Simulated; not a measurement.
# YAs2O5: one candidate of a structure search, part 2 of 2

The task: take a trial cell of YAs2O5 to zero force and stress.

DFT PBE, scalar-relativistic, plane waves, PAW.

### 4 Coarse relaxation, continued

The end of the coarse run is made exact in the group found at a tolerance of 0.06 Å and reduced to its primitive cell.

Contents of input.yaml:

```yaml
crystal:
  lattice:
    - [5.1309791664, 0.0, 0.0]
    - [-2.5654895832, 4.4435583044, 0.0]
    - [0.0, 0.0, 6.5485191812]
  atoms:
    - { symbol: "Y", position: [0.0, 0.0, 0.0] }
    - { symbol: As, position: [0.3333333333, 0.6666666667, 0.6498497132] }
    - { symbol: As, position: [0.6666666667, 0.3333333333, 0.3501502868] }
    - { symbol: O, position: [0.3333333333, 0.6666666667, 0.9390370125] }
    - { symbol: O, position: [0.0, 0.5, 0.5] }
    - { symbol: O, position: [0.5, 0.5, 0.5] }
    - { symbol: O, position: [0.5, 0.0, 0.5] }
    - { symbol: O, position: [0.6666666667, 0.3333333333, 0.0609629875] }
basis:
  ecutwfc: 420
kpoints:
  mp_grid: { grid: [6, 6, 4] }
hamiltonian:
  xc: pbe
scf:
  occupations: { method: gaussian, width: 0.1 }
  lower_state_search: "off"
output:
  forces: true
  stress: true
  eigenvalues: true
relax:
  adjacent_minimum: "off"
  f_tol: 0.04
  max_steps: 70
  cell: { stress_tol: 0.4 }
```

Launch:

```console
dft run input.yaml --threads 1 --pin off --max-ram 2560MiB --backend cpu --events-out ev --progress --plain --runs-dir out
```

The log of the run, cut to the lines that bear on the results:

```text
[...]
relax step   4: F+E_penalty+E_count = -16391.62538901 eV  Δ(F+E_penalty+E_count) = -4.135e-3 eV  max|allowed force component| = 1.400e-2 eV/Å  Δτ_max = 0.0000 Å  P = +0.085 GPa  Ω = 150.865 Å³  stress off target by 1.06e-1 GPa  SCF on the basis re-selected at this cell (its energy is not [...]
SCF converged after 5 iterations
Free energy (F): -16391.625389 eV
[...]
E sigma→0 (E₀):  -16391.603723 eV
Entropy (-TS):   -0.043332 eV (-5.417 meV/atom)
Fermi energy:    6.518797 eV
[...]
--- Forces (eV/Å), atoms counted from 1 ---
  atom   1  Y      0.00000000     0.00000000     0.00000000
  atom   2  As    -0.00000000     0.00000000     0.01399597
  atom   3  As    -0.00000000    -0.00000000    -0.01399597
  atom   4  O      0.00000000     0.00000000     0.00103736
  atom   5  O      0.00000000     0.00000000     0.00000000
[...]
  F+E_penalty+E_count = -16391.62538901 eV   max|allowed force component| = 1.400e-2 eV/Å   (the final SCF, on the basis selected at the relaxed cell)
  cell:  # Å, volume = 150.8649 Å³
    - [5.125507961552967, 0.0, 0.0]
    - [-2.5627539807764834, 4.438820102004263, 8.603569747747988e-34]
    - [0.0, 1.2679172334520242e-33, 6.631073305014931]
  atoms:
    - { symbol: Y, position: [8.688466592267322e-35, -1.625327450819746e-35, -2.8145961586503383e-19] }
    - { symbol: As, position: [0.33333333333333326, 0.6666666666666666, 0.6471924475526549] }
    - { symbol: As, position: [0.6666666666666667, 0.3333333333333333, 0.352807552447345] }
    - { symbol: O, position: [0.33333333333333326, 0.6666666666666666, 0.9318407705531963] }
    - { symbol: O, position: [-2.7755575615628914e-17, 0.49999999999999994, 0.5] }
    - { symbol: O, position: [0.5, 0.49999999999999994, 0.5] }
    - { symbol: O, position: [0.5, -5.4177581693991616e-36, 0.5] }
    - { symbol: O, position: [0.6666666666666667, 0.3333333333333333, 0.06815922944680378] }
```

It took 26 s on 1 thread of Intel Xeon Platinum 8488C (Sapphire Rapids), shared host; peak memory 0.53 GiB.

### 5 Relaxation on the finer mesh

The end of the coarse run is made exact in the group found at a tolerance of 0.06 Å and reduced to its primitive cell.

Contents of input.yaml:

```yaml
crystal:
  lattice:
    - [5.1255079616, 0.0, 0.0]
    - [-2.5627539808, 4.438820102, 0.0]
    - [0.0, 0.0, 6.631073305]
  atoms:
    - { symbol: "Y", position: [0.0, 0.0, 0.0] }
    - { symbol: As, position: [0.3333333333, 0.6666666667, 0.6471924476] }
    - { symbol: As, position: [0.6666666667, 0.3333333333, 0.3528075524] }
    - { symbol: O, position: [0.3333333333, 0.6666666667, 0.9318407706] }
    - { symbol: O, position: [0.0, 0.5, 0.5] }
    - { symbol: O, position: [0.5, 0.5, 0.5] }
    - { symbol: O, position: [0.5, 0.0, 0.5] }
    - { symbol: O, position: [0.6666666667, 0.3333333333, 0.0681592294] }
basis:
  ecutwfc: 420
kpoints:
  mp_grid: { grid: [12, 12, 6] }
hamiltonian:
  xc: pbe
scf:
  occupations: { method: gaussian, width: 0.1 }
output:
  forces: true
  stress: true
  eigenvalues: true
  write_density: true
  write_potential: true
  elf: true
  volumetric_format: npy
relax:
  adjacent_minimum: "off"
  f_tol: 0.01
  max_steps: 80
  cell: { stress_tol: 0.05 }
```

Launch:

```console
dft run input.yaml --threads 1 --pin off --max-ram 2560MiB --backend cpu --events-out ev --progress --plain --runs-dir out
```

The log of the run, cut to the lines that bear on the results:

```text
Warning: RAYON_NUM_THREADS=1 ignored (pool sized by the plan → 1); use --threads N
[...]
[... 5 set-up lines as earlier in the session ...]
[...]
Crystal: 8 atoms, lattice volume = 150.865 Å³
Basis set: ecut = 420 eV, 2921 PW (Γ), exchange–correlation on 72×72×90 points (8 copies of the dense FFT grid, shifted against one another)
Bands: 44, of which v1, the nominal top of the filled ones, is band 36 counted from 1 (35 counted from 0)
[... 1 set-up line as earlier in the session ...]
Space group: P-3m1 (ITA 164), of the structure as read, at distance tolerance 5.3e-5 Å
k-points: 100 of 864
[...]
  cell:  # Å, volume = 151.1443 Å³
    - [5.122370510905754, 2.225166684220414e-33, 1.6210550078130261e-18]
    - [-2.561185255452877, 4.4361029900406574, -8.105275039065105e-19]
    - [2.0972232740312563e-18, 0.0, 6.651491662922939]
  atoms:
    - { symbol: Y, position: [5.272538293870587e-35, -6.214474447100809e-37, 1.0218954408066827e-21] }
    - { symbol: As, position: [0.33333333333333326, 0.6666666666666666, 0.6470341461887222] }
    - { symbol: As, position: [0.6666666666666666, 0.33333333333333326, 0.3529658538112777] }
    - { symbol: O, position: [0.33333333333333326, 0.6666666666666666, 0.9312911459215836] }
    - { symbol: O, position: [-2.796028779620685e-17, 0.4999999999999999, 0.4999999999999999] }
    - { symbol: O, position: [0.4999999999999999, 0.4999999999999999, 0.4999999999999999] }
    - { symbol: O, position: [0.49999999999999994, -2.4292945565939618e-36, 0.4999999999999999] }
    - { symbol: O, position: [0.6666666666666666, 0.33333333333333326, 0.06870885407841637] }
```

Wall time 2.3 min (1 thread of Intel Xeon Platinum 8488C (Sapphire Rapids), shared host); peak memory 0.8 GiB.

Relaxation path:

| step | energy from step 1 (eV/cell) | largest force component (eV/Å) | pressure (GPa) | volume (Å³) |
| --- | --- | --- | --- | --- |
| 1 | 0.0000 | 0.0172 | 0.09 | 150.86 |
| 2 | 0.0006 | 0.0130 | 0.03 | 151.15 |
| 3 | 0.0006 | 0.0103 | 0.00 | 151.16 |
| 4 | 0.0006 | 0.0087 | -0.02 | 151.14 |
| 5 | -0.0001 | 0.0089 | -0.01 | 151.14 |

Step 1 is the start. Step 5 repeats the geometry before it on a plane-wave basis chosen anew for that cell, so its energy need not be comparable with the rows above.

|  | before | after | change |
| --- | --- | --- | --- |
| a (Å) | 5.126 | 5.122 | -0.1 % |
| b (Å) | 5.126 | 5.122 | -0.1 % |
| c (Å) | 6.631 | 6.651 | +0.3 % |
| volume (Å³/atom) | 18.86 | 18.89 | +0.2 % |
| shortest distance (Å) | 1.773 | 1.773 | 0.0 % |
| space group (0.01 Å) | P-3m1 | P-3m1 | same |

Forces and stress were held to the start's 12 operations: a distortion of lower symmetry was not tested.

Density in a lattice plane of the grid's cell (edges 5.12 and 6.65 Å, at 0.333 of the third edge), which holds As and O.

Ten even steps from ' ' (0.01 e/Å³) to '@' (29.47 e/Å³):
```
                                    
                                    
                                    
                                    
                                    
                                    
                                    
                                    
                                    
                                    
                                    
                      --++--        
                    ..**@@**..      
                      ::==::        
                                    
                                    
                                    
                      ..::..        
                      ..::..        
                        ..          
```
Columns run along the first of these edges and rows up along the second, over one cell in 18 and 20 even steps from the bottom left corner. Atoms in the plane (fractional): As at (0.67, 0.35), O at (0.67, 0.07).

ELF in the same plane.

Values, 12 rows by 10 columns:
```
0.05 0.11 0.12 0.07 0.04 0.25 0.55 0.59 0.38 0.07
0.05 0.12 0.14 0.08 0.02 0.02 0.07 0.09 0.03 0.02
0.07 0.17 0.20 0.10 0.04 0.01 0.01 0.00 0.01 0.03
0.16 0.18 0.21 0.15 0.21 0.16 0.03 0.02 0.09 0.22
0.57 0.17 0.11 0.43 0.69 0.51 0.11 0.06 0.33 0.69
0.77 0.26 0.09 0.67 0.79 0.58 0.24 0.21 0.43 0.77
0.57 0.18 0.06 0.50 0.55 0.44 0.35 0.28 0.43 0.50
0.16 0.05 0.02 0.12 0.26 0.53 0.30 0.28 0.53 0.34
0.07 0.02 0.02 0.05 0.19 0.43 0.52 0.51 0.48 0.28
0.05 0.02 0.01 0.03 0.15 0.40 0.66 0.69 0.50 0.22
0.05 0.02 0.02 0.03 0.24 0.75 0.69 0.50 0.81 0.42
0.04 0.07 0.07 0.05 0.14 0.69 0.83 0.81 0.78 0.30
```
Columns run along the first of these edges and rows up along the second, over one cell in 10 and 12 even steps from the bottom left corner. Atoms in the plane (fractional): As at (0.67, 0.35), O at (0.67, 0.07).

Both are smooth fields of the valence electrons: close to the nuclei they are not physical.

Maxima of ELF outside the ion cores: 0.85 beside O, off the lines to its neighbours, 0.7 Å from O; 0.62 beside As, off the lines to its neighbours, 0.8 Å from As; 0.49 between the atoms, 1.8 Å from Y.

### 6 Changed: ecutwfc 51.4 Ry, basis.precision f64, eigensolver.kind davidson, accuracy high

Contents of input.yaml:

```yaml
crystal:
  lattice:
    - [5.1223705109, 0.0, 0.0]
    - [-2.5611852555, 4.43610299, 0.0]
    - [0.0, 0.0, 6.6514916629]
  atoms:
    - { symbol: "Y", position: [0.0, 0.0, 0.0] }
    - { symbol: As, position: [0.3333333333, 0.6666666667, 0.6470341462] }
    - { symbol: As, position: [0.6666666667, 0.3333333333, 0.3529658538] }
    - { symbol: O, position: [0.3333333333, 0.6666666667, 0.9312911459] }
    - { symbol: O, position: [0.0, 0.5, 0.5] }
    - { symbol: O, position: [0.5, 0.5, 0.5] }
    - { symbol: O, position: [0.5, 0.0, 0.5] }
    - { symbol: O, position: [0.6666666667, 0.3333333333, 0.0687088541] }
basis:
  ecutwfc: "51.4 Ry"
  precision: f64
kpoints:
  mp_grid: { grid: [12, 12, 6] }
hamiltonian:
  xc: pbe
scf:
  occupations: { method: gaussian, width: 0.1 }
  eigensolver: { kind: davidson }
output:
  forces: true
  eigenvalues: true
  stress: true
accuracy: high
```

Launch:

```console
dft run input.yaml --threads 1 --pin off --max-ram 2560MiB --backend cpu --events-out ev --progress --plain --runs-dir out
```

The log of the run, cut to the lines that bear on the results:

```text
Warning: RAYON_NUM_THREADS=1 ignored (pool sized by the plan → 1); use --threads N
[...]
[... 5 set-up lines as earlier in the session ...]
[...]
Crystal: 8 atoms, lattice volume = 151.144 Å³
Basis set: ecut = 699.3326265218916 eV, 6353 PW (Γ), exchange–correlation on 108×108×144 points (8 copies of the dense FFT grid, shifted against one another)
Bands: 44, of which v1, the nominal top of the filled ones, is band 36 counted from 1 (35 counted from 0)
[... 2 set-up lines as earlier in the session ...]
k-points: 100 of 864
[...]
SCF converged after 12 iterations
Free energy (F): -16391.660603 eV
[...]
E sigma→0 (E₀):  -16391.639861 eV
Entropy (-TS):   -0.041483 eV (-5.185 meV/atom)
Fermi energy:    6.488424 eV
[...]
--- Forces (eV/Å), atoms counted from 1 ---
  atom   1  Y     -0.00000000    -0.00000000     0.00000000
  atom   2  As    -0.00000000     0.00000000    -0.00870459
  atom   3  As     0.00000000     0.00000000     0.00870459
  atom   4  O     -0.00000000     0.00000000    -0.00083045
  atom   5  O      0.00000000     0.00000000     0.00000000
  atom   6  O      0.00000000     0.00000000     0.00000000
  atom   7  O      0.00000000     0.00000000     0.00000000
  atom   8  O      0.00000000     0.00000000     0.00083045
[...]
--- Stress (GPa, compression-positive) ---
       -0.015544       0.000000       0.000000
        0.000000      -0.015544       0.000000
        0.000000       0.000000      -0.036476
  P = ⅓ Tr σ = -0.0225 GPa (-0.225 kbar)
--- Band table (eV; the first three rows and the last of 100) ---
[...]
```

Wall time 1.7 min (1 thread of Intel Xeon Platinum 8488C (Sapphire Rapids), shared host); peak memory 1.1 GiB.

| run | ending | energy change | pressure (GPa) | gap (eV) | force (eV/Å) | cycles | time |
| --- | --- | --- | --- | --- | --- | --- | --- |
| step 5 | converged | 0 | 0.0 | 0.00 | 0.01 | - | 2.3 min |
| variant | converged | -4.5 meV/atom | 0.0 | 0.00 | 0.01 | 12 | 1.7 min |

Changing the cutoff, arithmetic precision, solver and accuracy level moves the energy by -4.5 meV/atom.

### 7 What came out

This closing draws on all 2 parts. Changes of volume or cell count from the first structure of part 1.

| quantity | value |
| --- | --- |
| symmetry at the end (tolerance 0.05 Å) | space group P-3m1 (No. 164) |
| conventional cell | a = 5.122 Å, b = 5.122 Å, c = 6.651 Å, α = 90.00°, β = 90.00°, γ = 120.00° |
| volume | 18.89 Å³/atom |
| energy over the elements (uncorrected; H, N, O, F and Cl as molecules) | -0.73 eV/atom |
| gap on the mesh | none (metal) |

What this shows: The space group P-3m1 (No. 164) is kept, and the volume per atom grows by 36.2 % from the first guess. A negative formation energy is needed for stability but isn't enough; other structures and compounds were not set against it here. No finished test with a distortion of lower symmetry is shown, so the end may be a saddle point. Spin polarisation is off in the runs that give these values; a magnetic solution could lie lower. Where forces pass 15 eV/Å atoms stand far too close, the PAW spheres overlap strongly and those numbers are rough.
